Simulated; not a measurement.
# EuIn4Pd (Cmcm): the equilibrium volume, part 2 of 2

At what volume is EuIn4Pd (Cmcm) free of pressure?

DFT r²SCAN, scalar-relativistic, plane waves, PAW.

### Step 3. Full relaxation

File input.yaml:

```yaml
crystal:
  lattice:
    - [2.29607253, -8.57787551, 0.0]
    - [2.29607253, 8.57787551, 0.0]
    - [0.0, 0.0, 7.41607867]
  atoms:
    - { symbol: Eu, position: [0.12306285, 0.87693715, 0.25], spin: 7.52 }
    - { symbol: Eu, position: [0.87693715, 0.12306285, 0.75], spin: 7.52 }
    - { symbol: In, position: [0.5, 0.5, 0.0] }
    - { symbol: In, position: [0.5, 0.5, 0.5] }
    - { symbol: In, position: [0.68361926, 0.31638074, 0.54817989] }
    - { symbol: In, position: [0.31638074, 0.68361926, 0.45182011] }
    - { symbol: In, position: [0.31638074, 0.68361926, 0.04817989] }
    - { symbol: In, position: [0.68361926, 0.31638074, 0.95182011] }
    - { symbol: In, position: [0.06781619, 0.93218381, 0.75] }
    - { symbol: In, position: [0.93218381, 0.06781619, 0.25] }
    - { symbol: Pd, position: [0.22371808, 0.77628192, 0.75] }
    - { symbol: Pd, position: [0.77628192, 0.22371808, 0.25] }
basis:
  ecutwfc: 500
kpoints:
  mp_grid: { grid: [8, 8, 4] }
hamiltonian:
  xc: r2scan
scf:
  occupations: { method: gaussian, width: 0.05 }
  lower_state_search: "off"
output:
  forces: true
  stress: true
  eigenvalues: true
  populations: true
  hubbard: { sites: [{ species: Eu, l: f }] }
  write_density: true
  write_potential: true
  elf: true
  volumetric_format: npy
magnetization:
  spin_polarized: true
relax:
  adjacent_minimum: "off"
  f_tol: 0.005
  max_steps: 80
  cell: { stress_tol: 0.05 }
```

On the command line:

```sh
dft run input.yaml --threads 8 --pin off --max-ram 14336MiB --backend cpu --events-out ev --progress --plain --runs-dir out
```

Log:

```text
Warning: RAYON_NUM_THREADS=8 ignored (pool sized by the plan → 8); use --threads N
Eu: projections on atomic orbitals take those of the free atom [Kr 4d10] 4f7 5s2 5p6 5d0 6s2, of charge +0.00 (hamiltonian.pseudopotentials.projection_atoms); the dataset's partial waves leave at most 1.0e-3 of an orbital's norm unspanned inside its sphere
Engine: dft, aarch64-unknown-linux-gnu
Pseudopotentials: kind: paw
Pseudopotential: Eu, paw, valence charge 17, recommended cutoff 500 eV (meta_gga), Eu.paw
Pseudopotential: In, paw, valence charge 13, recommended cutoff 500 eV (meta_gga), In.paw
Pseudopotential: Pd, paw, valence charge 18, recommended cutoff 500 eV (meta_gga), Pd.paw
Functional definition: r2SCAN
  parameter k0 = 0.174
  parameter k1 = 0.065
  parameter a1 = 4.9479
  exchange = r2scan_x(k0 = k0, k1 = k1, a1 = a1)
  correlation = r2scan_c
Crystal: 12 atoms, lattice volume = 292.126 Å³
Basis set: ecut = 500 eV, 7425 PW (Γ), exchange–correlation on 288×288×240 points (64 copies of the dense FFT grid, shifted against one another)
Bands: 114, of which v1, the nominal top of the filled ones, is band 87 counted from 1 (86 counted from 0)
Symmetry: 8 space group operations
Space group: Cmcm (ITA 63), of the structure as read, at distance tolerance 6.6e-5 Å
Magnetic group: BNS 63.457 (UNI 555), of the structure as read, at distance tolerance 6.6e-5 Å
k-points: 63 of 256
Non-local potential: Eu, projectors of the file, l = 0: 3, l = 1: 2, l = 2: 2, l = 3: 3
Non-local potential: In, projectors of the file, l = 0: 2, l = 1: 2, l = 2: 2, l = 3: 2
Non-local potential: Pd, projectors of the file, l = 0: 2, l = 1: 2, l = 2: 2, l = 3: 1
PAW form: soft (Blöchl's): semilocal exchange-correlation on the pseudo side does not see the compensation charge
PAW frozen core: Eu, regenerated for the run's functional (the file was generated under x = pbe(κ = 0.804, μ = 0.2195149727645171), c = pbe(β = 0.06672455060314922))
PAW frozen core: In, regenerated for the run's functional (the file was generated under x = pbe(κ = 0.804, μ = 0.2195149727645171), c = pbe(β = 0.06672455060314922))
PAW frozen core: Pd, regenerated for the run's functional (the file was generated under x = pbe(κ = 0.804, μ = 0.2195149727645171), c = pbe(β = 0.06672455060314922))
PAW one-centre angular grid: Eu, 2702 points (default); XC on 160 Gauss nodes
PAW one-centre angular grid: In, 590 points (default); XC on 289 of its mesh's 2783 points in the sphere
PAW one-centre angular grid: Pd, 590 points (default); XC on 160 Gauss nodes
Initial density: superposition of atomic densities (chi_scale 0.1, normalization cell)
Starting moments: Σ|m| = 15.04 μB on 2 of 12 sites
Initial wavefunctions: pseudopotential atomic-orbital guess
Functional: x = r2scan, c = r2scan; τ floored in thin density (d = 2e-4 eV/Å³)
SCF iter   1: F=-76381.350137 eV  HF=-76430.425956 eV  |F-HF|=4.91e1  |Δ(HF+E_count)|=         —  Δρ=1.70e-1 (↑1.70e-1 ↓1.29e-1)  dr2=6.29e1  dr2_τ=1.05e0  dr2_m=5.29e1  M=15.102 μB ∫|m|=15.938 μB  β_m=1.00  ethr=3.10e-3  ⟨swp⟩=5.9  Hψ=53870  notcnv=0  defer=157
preconditioner: auto → Kerker (q_TF=auto, 2.503 Å⁻¹)  [metal: Δε(μ)=0.002 eV  Ē_g=13.128 eV  σ=0.050 eV  W_gap=0.02  n_scr=82 (ndim 8)  ℏωp=27.0 eV  f_vac=0.000  D(μ)=5.57/eV (n_scr^D=36)]
spin=Collinear: Kerker preconditioning applied to the charge; magnetization (m = ρ↑ − ρ↓) channel mixes plain (no charge-response kernel on spin).
SCF iter   2: F=-76430.813871 eV  HF=-76412.120619 eV  |F-HF|=1.87e1  |Δ(HF+E_count)|=    1.83e1  Δρ=3.33e-2 (↑3.33e-2 ↓1.86e-2)  dr2=2.56e0  dr2_τ=3.15e-1  dr2_m=1.42e0  M=14.410 μB ∫|m|=14.943 μB  β_m=1.00  ethr=3.10e-3  ⟨swp⟩=3.5  Hψ=36113  notcnv=0  defer=1835  κ⁻¹=1.0e0(r=1)
SCF iter   3: F=-76431.852379 eV  HF=-76418.840478 eV  |F-HF|=1.30e1  |Δ(HF+E_count)|=    6.72e0  Δρ=1.26e-2 (↑1.26e-2 ↓8.05e-3)  dr2=1.03e0  dr2_τ=7.27e-3  dr2_m=5.67e-2  M=14.218 μB ∫|m|=14.636 μB  β_m=1.00  ethr=1.47e-3  ⟨swp⟩=3.4  Hψ=19643  notcnv=0  defer=1948  κ⁻¹=3.8e-3(r=2)
SCF iter   4: F=-76429.930695 eV  HF=-76425.512505 eV  |F-HF|=4.42e0  |Δ(HF+E_count)|=    6.67e0  Δρ=3.10e-2 (↑3.10e-2 ↓3.97e-3)  dr2=2.59e0  dr2_τ=1.11e-2  dr2_m=7.07e-1  M=13.367 μB ∫|m|=13.805 μB  β_m=0.30  ethr=5.90e-4  ⟨swp⟩=4.2  Hψ=33907  notcnv=0  defer=1972  κ⁻¹=3.7e-4(r=3)
SCF iter   5: F=-76403.795816 eV  HF=-76430.405767 eV  |F-HF|=2.66e1  |Δ(HF+E_count)|=    4.89e0  Δρ=9.13e-2 (↑9.13e-2 ↓6.86e-3)  dr2=2.85e1  dr2_τ=3.16e-2  dr2_m=5.11e0  M=11.954 μB ∫|m|=12.287 μB  β_m=0.30  ethr=5.90e-4  ⟨swp⟩=3.6  Hψ=28487  notcnv=0  defer=1948  κ⁻¹=5.4e-5(r=4)
SCF iter   6: F=-76426.538163 eV  HF=-76431.165843 eV  |F-HF|=4.63e0  |Δ(HF+E_count)|=   7.60e-1  Δρ=3.22e-2 (↑3.22e-2 ↓1.44e-2)  dr2=6.66e0  dr2_τ=4.86e-2  dr2_m=2.30e-1  M=12.868 μB ∫|m|=13.333 μB  β_m=1.00  ethr=5.90e-4  ⟨swp⟩=3.0  Hψ=26101  notcnv=0  defer=1954  κ⁻¹=5.1e-5(r=5)
SCF iter   7: F=-76433.090447 eV  HF=-76432.585413 eV  |F-HF|=5.05e-1  |Δ(HF+E_count)|=    1.42e0  Δρ=1.96e-2 (↑1.00e-2 ↓1.96e-2)  dr2=3.01e-1  dr2_τ=2.71e-2  dr2_m=5.85e-1  M=13.644 μB ∫|m|=14.099 μB  β_m=1.00  ethr=5.90e-4  ⟨swp⟩=3.0  Hψ=27782  notcnv=0  defer=1940  κ⁻¹=4.9e-5(r=6)
SCF iter   8: F=-76433.288797 eV  HF=-76432.152785 eV  |F-HF|=1.14e0  |Δ(HF+E_count)|=   4.33e-1  Δρ=4.82e-3 (↑1.68e-3 ↓4.82e-3)  dr2=4.93e-2  dr2_τ=1.29e-3  dr2_m=2.57e-2  M=13.751 μB ∫|m|=14.247 μB  β_m=1.00  ethr=1.73e-4  ⟨swp⟩=2.7  Hψ=25162  notcnv=0  defer=1950  κ⁻¹=1.7e-5(r=7)
SCF iter   9: F=-76432.898192 eV  HF=-76432.618646 eV  |F-HF|=2.80e-1  |Δ(HF+E_count)|=   4.66e-1  Δρ=9.27e-3 (↑9.27e-3 ↓1.56e-3)  dr2=3.97e-1  dr2_τ=5.10e-4  dr2_m=4.11e-2  M=13.622 μB ∫|m|=14.083 μB  β_m=1.20  ethr=2.83e-5  ⟨swp⟩=3.0  Hψ=25588  notcnv=0  defer=1949
Mixer restart at iter 9: flushing history
spin-set hold released at iteration 9 (site moments contracting): the magnetisation degrees of freedom join the quasi-Newton model from the next iteration; the mixer history was flushed
SCF iter  10: F=-76433.081741 eV  HF=-76433.221310 eV  |F-HF|=1.40e-1  |Δ(HF+E_count)|=   6.03e-1  Δρ=1.47e-2 (↑1.47e-2 ↓3.93e-3)  dr2=3.28e-1  dr2_τ=3.71e-3  dr2_m=2.29e-1  M=14.061 μB ∫|m|=14.470 μB  β_m=1.20  ethr=2.83e-5  ⟨swp⟩=3.2  Hψ=28199  notcnv=0  defer=1975  κ⁻¹=1.0e0(r=1)
SCF iter  11: F=-76433.342041 eV  HF=-76433.063693 eV  |F-HF|=2.78e-1  |Δ(HF+E_count)|=   1.58e-1  Δρ=4.20e-3 (↑4.20e-3 ↓5.24e-4)  dr2=5.47e-2  dr2_τ=4.88e-5  dr2_m=9.75e-3  M=13.928 μB ∫|m|=14.385 μB  β_m=1.20  ethr=2.83e-5  ⟨swp⟩=3.0  Hψ=25585  notcnv=0  defer=1976  κ⁻¹=1.2e-2(r=2)
SCF iter  12: F=-76433.387425 eV  HF=-76433.184048 eV  |F-HF|=2.03e-1  |Δ(HF+E_count)|=   1.20e-1  Δρ=1.63e-3 (↑1.63e-3 ↓5.95e-4)  dr2=1.09e-2  dr2_τ=1.30e-4  dr2_m=9.21e-4  M=13.871 μB ∫|m|=14.349 μB  β_m=1.20  ethr=2.83e-5  ⟨swp⟩=2.6  Hψ=26681  notcnv=0  defer=1970  κ⁻¹=1.2e-4(r=3)
SCF iter  13: F=-76433.396586 eV  HF=-76433.271307 eV  |F-HF|=1.25e-1  |Δ(HF+E_count)|=   8.73e-2  Δρ=1.25e-3 (↑1.25e-3 ↓4.80e-4)  dr2=6.80e-3  dr2_τ=9.24e-5  dr2_m=5.10e-4  M=13.864 μB ∫|m|=14.343 μB  β_m=1.20  ethr=6.28e-6  ⟨swp⟩=2.4  Hψ=19469  notcnv=0  defer=1968  κ⁻¹=2.0e-5(r=4)
SCF iter  14: F=-76433.410399 eV  HF=-76433.410898 eV  |F-HF|=5.00e-4  |Δ(HF+E_count)|=   1.40e-1  Δρ=3.42e-4 (↑3.42e-4 ↓7.26e-5)  dr2=5.03e-4  dr2_τ=9.01e-7  dr2_m=7.95e-5  M=13.851 μB ∫|m|=14.328 μB  β_m=1.20  ethr=3.91e-6  ⟨swp⟩=3.3  Hψ=30216  notcnv=0  defer=1967  κ⁻¹=1.0e-6(r=5)
SCF iter  15: F=-76433.410717 eV  HF=-76433.410881 eV  |F-HF|=1.64e-4  |Δ(HF+E_count)|=   1.70e-5  Δρ=9.17e-5 (↑9.17e-5 ↓6.21e-5)  dr2=8.64e-5  dr2_τ=4.46e-7  dr2_m=6.53e-6  M=13.846 μB ∫|m|=14.324 μB  β_m=1.20  ethr=2.89e-7  ⟨swp⟩=2.0  Hψ=20321  notcnv=0  defer=1967  κ⁻¹=1.0e-6(r=6)
SCF iter  16: F=-76433.410389 eV  HF=-76433.410320 eV  |F-HF|=6.92e-5  |Δ(HF+E_count)|=   5.61e-4  Δρ=4.44e-4 (↑4.44e-4 ↓4.33e-5)  dr2=6.83e-4  dr2_τ=4.67e-7  dr2_m=1.13e-4  M=13.835 μB ∫|m|=14.313 μB  β_m=1.20  ethr=4.96e-8  ⟨swp⟩=2.0  Hψ=23283  notcnv=0  defer=1967  κ⁻¹=3.4e-7(r=7)
SCF iter  17: F=-76433.410559 eV  HF=-76433.410358 eV  |F-HF|=2.01e-4  |Δ(HF+E_count)|=   3.87e-5  Δρ=3.49e-4 (↑3.49e-4 ↓3.08e-5)  dr2=4.32e-4  dr2_τ=2.49e-7  dr2_m=7.12e-5  M=13.836 μB ∫|m|=14.315 μB  β_m=1.20  ethr=4.96e-8  ⟨swp⟩=1.5  Hψ=12511  notcnv=0  defer=1967  κ⁻¹=1.3e-7(r=8)
SCF iter  18: F=-76433.410849 eV  HF=-76433.410567 eV  |F-HF|=2.81e-4  |Δ(HF+E_count)|=   2.09e-4  Δρ=9.86e-5 (↑9.86e-5 ↓1.67e-5)  dr2=4.12e-5  dr2_τ=1.86e-7  dr2_m=4.95e-6  M=13.841 μB ∫|m|=14.319 μB  β_m=1.20  ethr=4.96e-8  ⟨swp⟩=2.0  Hψ=21494  notcnv=0  defer=1967  κ⁻¹=6.5e-7(r=8)
SCF iter  19: F=-76433.410886 eV  HF=-76433.410806 eV  |F-HF|=8.06e-5  |Δ(HF+E_count)|=   2.38e-4  Δρ=6.36e-5 (↑6.36e-5 ↓1.05e-5)  dr2=9.88e-6  dr2_τ=1.24e-7  dr2_m=3.16e-6  M=13.844 μB ∫|m|=14.322 μB  β_m=1.20  ethr=2.37e-8  ⟨swp⟩=2.0  Hψ=22150  notcnv=0  defer=1967  κ⁻¹=2.3e-6(r=8)
SCF iter  20: F=-76433.410896 eV  HF=-76433.410862 eV  |F-HF|=3.39e-5  |Δ(HF+E_count)|=   5.63e-5  Δρ=4.07e-5 (↑4.07e-5 ↓6.03e-6)  dr2=4.17e-6  dr2_τ=4.43e-8  dr2_m=1.26e-6  M=13.844 μB ∫|m|=14.322 μB  β_m=1.20  ethr=5.68e-9  ⟨swp⟩=2.0  Hψ=18078  notcnv=0  defer=1967  κ⁻¹=3.7e-6(r=8)
SCF iter  21: F=-76433.410902 eV  HF=-76433.410902 eV  |F-HF|=2.93e-8  |Δ(HF+E_count)|=   4.00e-5  Δρ=5.20e-6 (↑5.20e-6 ↓2.08e-6)  dr2=1.02e-7  dr2_τ=3.97e-10  dr2_m=1.19e-8  M=13.843 μB ∫|m|=14.321 μB  β_m=1.20  ethr=2.40e-9  ⟨swp⟩=2.5  Hψ=22602  notcnv=0  defer=1967  κ⁻¹=1.0e-6(r=8)
SCF iter  22: F=-76433.410902 eV  HF=-76433.410902 eV  |F-HF|=1.65e-7  |Δ(HF+E_count)|=   8.27e-8  Δρ=1.64e-6 (↑1.64e-6 ↓1.17e-6)  dr2=9.87e-9  dr2_τ=8.45e-10  dr2_m=2.35e-9  M=13.844 μB ∫|m|=14.321 μB  β_m=1.20  ethr=5.75e-11  ⟨swp⟩=18.3  Hψ=125190  notcnv=0  κ⁻¹=1.1e-6(r=8)
SCF iter  23: F=-76433.410902 eV  HF=-76433.410902 eV  |F-HF|=1.59e-7  |Δ(HF+E_count)|=   4.00e-8  Δρ=2.10e-6 (↑2.10e-6 ↓5.47e-7)  dr2=2.02e-8  dr2_τ=1.65e-10  dr2_m=2.10e-9  M=13.844 μB ∫|m|=14.321 μB  β_m=1.20  ethr=5.67e-12  ⟨swp⟩=9.0  Hψ=85738  notcnv=0  κ⁻¹=3.6e-7(r=8)
SCF iter  24: F=-76433.410902 eV  HF=-76433.410902 eV  |F-HF|=8.89e-9  |Δ(HF+E_count)|=   1.90e-7  Δρ=8.86e-7 (↑8.86e-7 ↓3.18e-7)  dr2=2.58e-9  dr2_τ=1.22e-11  dr2_m=6.05e-10  M=13.843 μB ∫|m|=14.321 μB  ethr=5.67e-12  ⟨swp⟩=8.1  Hψ=79150  notcnv=0
SCF 1 converged in 24 iterations: F = -76433.410902 eV  dr2 = 2.58e-9
relax step   1: F+E_penalty+E_count = -76433.41090220 eV  Δ(F+E_penalty+E_count) = +0.000e0 eV  max|allowed force component| = 7.512e-2 eV/Å  Δτ_max = 0.0000 Å  P = -1.045 GPa  Ω = 292.126 Å³  (24 SCF iters, dr2 threshold 1.00e-7 eV, accepted)
[... 20 lines left out ...]
relax step   2: F+E_penalty+E_count = -76433.42493423 eV  Δ(F+E_penalty+E_count) = -1.403e-2 eV  max|allowed force component| = 5.689e-2 eV/Å  Δτ_max = 0.0156 Å  P = +0.594 GPa  Ω = 285.093 Å³  energy of the carried Pulay correction = +2.602e-3 eV  (11 SCF iters, dr2 threshold 1.20e-6 eV, accepted)
[... 33 lines left out ...]
relax step   4: F+E_penalty+E_count = -76433.42977711 eV  Δ(F+E_penalty+E_count) = -1.712e-4 eV  max|allowed force component| = 2.766e-3 eV/Å  Δτ_max = 0.0037 Å  P = +0.001 GPa  Ω = 287.382 Å³  energy of the carried Pulay correction = +1.748e-3 eV  (11 SCF iters, dr2 threshold 1.03e-8 eV, accepted)
[... 15 lines left out ...]
relax step   5: F+E_penalty+E_count = -76433.42813278 eV  Δ(F+E_penalty+E_count) = +1.644e-3 eV  max|allowed force component| = 2.748e-3 eV/Å  Δτ_max = 0.0000 Å  P = -0.005 GPa  Ω = 287.382 Å³  stress off target by 2.32e-2 GPa  SCF on the basis re-selected at this cell (its energy is not comparable with the rows above)  (9 SCF iters)
[... 1 line left out ...]
SCF converged after 9 iterations
Stability not checked: this state was not tested for a lower state beside it, because the mixer in use, unlike msr1, does not test its closes by its own steps (another_mixer; see scf.mixing.algorithm and scf.lower_state_search)
Magnetization: 13.8214 μB (93.9107 up, 80.0893 down)
Absolute magnetization: 14.3155 μB (∫|ρ↑−ρ↓|, with the PAW one-centre terms)
Spin contamination: 0.2038 ħ² per cell (⟨S²⟩ above its minimum at these occupations)
Per-site moments (μB) at R_I (Å): [(6.826972470633762, 1.33897011724351), (6.826972470633761, 1.33897011724351), (-0.021131184652972562, 1.3010154331943793), (-0.021131184652973145, 1.3010154331943793), (-0.008383224746621688, 1.1159487586531196), (-0.008383224746621626, 1.1159487586531192), (-0.0083832247466218, 1.11594875865312), (-0.008383224746621626, 1.11594875865312), (-0.006427546432800826, 1.0967060020751422), (-0.006427546432801131, 1.0967060020751422), (-0.020135681008929117, 1.0967060020751422), (-0.02013568100893042, 1.0967060020751422)]
Free energy (F): -76433.428133 eV
Harris-Foulkes:  -76433.428133 eV  (|F-HF|=4.37e-11)
Internal energy: -76433.421218 eV  (E = F + TS)
E sigma→0 (E₀):  -76433.424676 eV
Entropy (-TS):   -0.006914 eV (-0.576 meV/atom)
Fermi energy:    12.278297 eV
--- Per-component energies (eV) ---
  E_band       = -619.348502
  E_kinetic    = 3681.038306
  E_local      = -18004.051831  (includes V_loc(G=0)·N_el)
  E_nonlocal   = 4309.121804
  E_hartree    = 7339.136243
  E_xc         = -2277.125781
  E_vxc        = -1782.864531  (∫ρ·V_xc dr)
  E_paw        = -53823.491790  (= ΣΔE_a)
  E_vpaw       = -3623.319482  (= ΣTr[D̂ρ^β])
  E_aug_tail   = 0.000279  (compensation charges beyond the density's cutoff)
  E_vtau       = 122.454433  (kinetic-family band-sum trace: ∫τ·v_τ [+ j·A + Jᵃ·Aᵃ] dr)
  E_ewald      = -17665.430129
  E_core_change = 7.381681  (= ΣΔE_core)
  E_smearing   = -0.006914  (= −TS)
  E_closure    = -0.000000  (closes the sum)
  Σ components = -76433.428133   (vs F -76433.428133, Δ=0.00e0)
--- Forces (eV/Å), atoms counted from 1 ---
  atom   1  Eu     0.00000000     0.00215509     0.00000000
  atom   2  Eu     0.00000000    -0.00215509     0.00000000
  atom   3  In     0.00000000     0.00000000     0.00000000
  atom   4  In     0.00000000     0.00000000     0.00000000
  atom   5  In    -0.00000000    -0.00052906     0.00027328
  atom   6  In     0.00000000     0.00052906    -0.00027328
  atom   7  In     0.00000000     0.00052906     0.00027328
  atom   8  In    -0.00000000    -0.00052906    -0.00027328
  atom   9  In     0.00000000    -0.00274823     0.00000000
  atom  10  In     0.00000000     0.00274823     0.00000000
  atom  11  Pd     0.00000000    -0.00170461     0.00000000
  atom  12  Pd     0.00000000     0.00170461     0.00000000
  max |Σ_I F_I| component: 1.73e-18 eV/Å
--- Stress (GPa, compression-positive) ---
        0.016871       0.000000       0.000000
        0.000000      -0.009343       0.000000
        0.000000       0.000000      -0.023179
  P = ⅓ Tr σ = -0.0052 GPa (-0.052 kbar)
--- Band table (eV; the first three rows and the last of 126) ---
[... 4 lines left out ...]
--- Relaxed structure (4 steps of the walk, 4 accepted, 1 SCFs on fresh bases) ---
  F+E_penalty+E_count = -76433.42813278 eV   max|allowed force component| = 2.748e-3 eV/Å   (the final SCF, on the basis selected at the relaxed cell)
  cell:  # Å, volume = 287.3820 Å³
    - [2.2880528631142067, -8.523034504161618, 0.0]
    - [2.2880528631142067, 8.523034504161618, 0.0]
    - [0.0, 0.0, 7.368332440241179]
  atoms:
    - { symbol: Eu, position: [0.12304663597308102, 0.8769533640269191, 0.25] }
    - { symbol: Eu, position: [0.8769533640269191, 0.12304663597308102, 0.7499999999999999] }
    - { symbol: In, position: [0.5, 0.5, -1.9492820410538323e-20] }
    - { symbol: In, position: [0.5, 0.5, 0.5] }
    - { symbol: In, position: [0.6840292689239694, 0.3159707310760306, 0.5481441750916597] }
    - { symbol: In, position: [0.3159707310760306, 0.6840292689239694, 0.45185582490834025] }
    - { symbol: In, position: [0.3159707310760306, 0.6840292689239694, 0.04814417509165969] }
    - { symbol: In, position: [0.6840292689239694, 0.3159707310760306, 0.9518558249083401] }
    - { symbol: In, position: [0.06737780507720587, 0.932622194922794, 0.7499999999999999] }
    - { symbol: In, position: [0.932622194922794, 0.06737780507720587, 0.25] }
    - { symbol: Pd, position: [0.22334814732172464, 0.7766518526782753, 0.7499999999999999] }
    - { symbol: Pd, position: [0.7766518526782753, 0.22334814732172464, 0.25] }
--- Löwdin populations: 12 sites ---
  site symbol       q [e]    m [muB]
     0     Eu     16.9270     7.0335
     1     Eu     16.9270     7.0335
     2     In     13.0192    -0.0435
     3     In     13.0192    -0.0435
     4     In     13.2414    -0.0257
     5     In     13.2414    -0.0257
     6     In     13.2414    -0.0257
     7     In     13.2414    -0.0257
     8     In     13.0530    -0.0140
     9     In     13.0530    -0.0140
    10     Pd     17.3485    -0.0128
    11     Pd     17.3485    -0.0128
  spilling = 0.001949 (of n_electrons = 174.000000)
--- Occupation matrices: 2 shells (Löwdin-built; ε = 2.00e-2, provisional) ---
  Eu0 f_4F: site group C2v (mm2)
  Eu0 f_4F up     Tr n = 6.8412  λ = 0.959 0.963 0.977 0.977 0.984 0.988 0.992  [7× z3 0.14 A1(0.29)]
  Eu0 f_4F dn     Tr n = 0.0200  λ = 0.002 0.002 0.002 0.003 0.003 0.004 0.004  [7× z3 0.14 A1(0.29)]
  Eu1 f_4F: site group C2v (mm2)
  Eu1 f_4F up     Tr n = 6.8412  λ = 0.959 0.963 0.977 0.977 0.984 0.988 0.992  [7× z3 0.14 A1(0.29)]
  Eu1 f_4F dn     Tr n = 0.0200  λ = 0.002 0.002 0.002 0.003 0.003 0.004 0.004  [7× z3 0.14 A1(0.29)]
  Tr n, λ and their labels are of the run-group-symmetrised matrices; stabiliser: 8 of 16 elements of G0×{1,Θ} (closed), max defect 8.8e-16 at τ = 4.2e-3
```

Wall time 12 min (8 threads of Arm Neoverse V1, shared host); peak memory 5.5 GiB.

The steps of the relaxation:

```csv
step,energy from step 1 (meV/atom),largest force component (eV/Å),pressure (GPa),volume (Å³/atom)
1,0.0,0.075,-1.04,24.344
2,-1.2,0.057,0.59,23.758
3,-1.6,0.007,-0.03,23.962
4,-1.6,0.003,0.00,23.948
5,-1.4,0.003,-0.01,23.948
```

Step 1 is the start. Step 5 repeats the geometry before it on a plane-wave basis chosen anew for the final cell, which shifts the energy by +0.1 meV/atom. The run keeps the 8 symmetry operations that it found, so it can't reach a distortion that breaks them.

Result: volume 23.948 Å³/atom, pressure -0.01 GPa, no gap, spin moments in the atoms' spheres Eu 6.83 μB.

### Step 4. The cell, before and after

How the cell compares, before and after:

| cell as typed | before | after | change |
| --- | --- | --- | --- |
| a (Å) | 8.880 | 8.825 | -0.6 % |
| b (Å) | 8.880 | 8.825 | -0.6 % |
| c (Å) | 7.416 | 7.368 | -0.6 % |
| γ (°) | 150.03 | 149.95 | -0.08° |
| volume (Å³/atom) | 24.344 | 23.948 | -1.6 % |
| shortest distance (Å) | 2.675 | 2.659 | -0.6 % |
| space group | Cmcm | Cmcm | same |

### Step 5. Results

What follows sums up all 2 parts. Changes of volume or cell count from the first structure of part 1.

| quantity | value |
| --- | --- |
| volume | 23.948 Å³/atom |
| pressure | -0.01 GPa |
| conventional cell | a = 4.576 Å, b = 17.046 Å, c = 7.368 Å, α = 90.00°, β = 90.00°, γ = 90.00° |
| gap on the mesh | none (metal) |
| spin moments in spheres | Eu 6.83 μB |

In words: Over the 2 runs shown the cell moved from 24.34 to 23.95 Å³/atom, a change of -1.6 %, where the pressure is zero within 0.01 GPa. No U acts on the 4f shell, so its levels can lie too near the Fermi level. Spin–orbit coupling is left out, though the cell holds Eu; it splits the 4f levels.
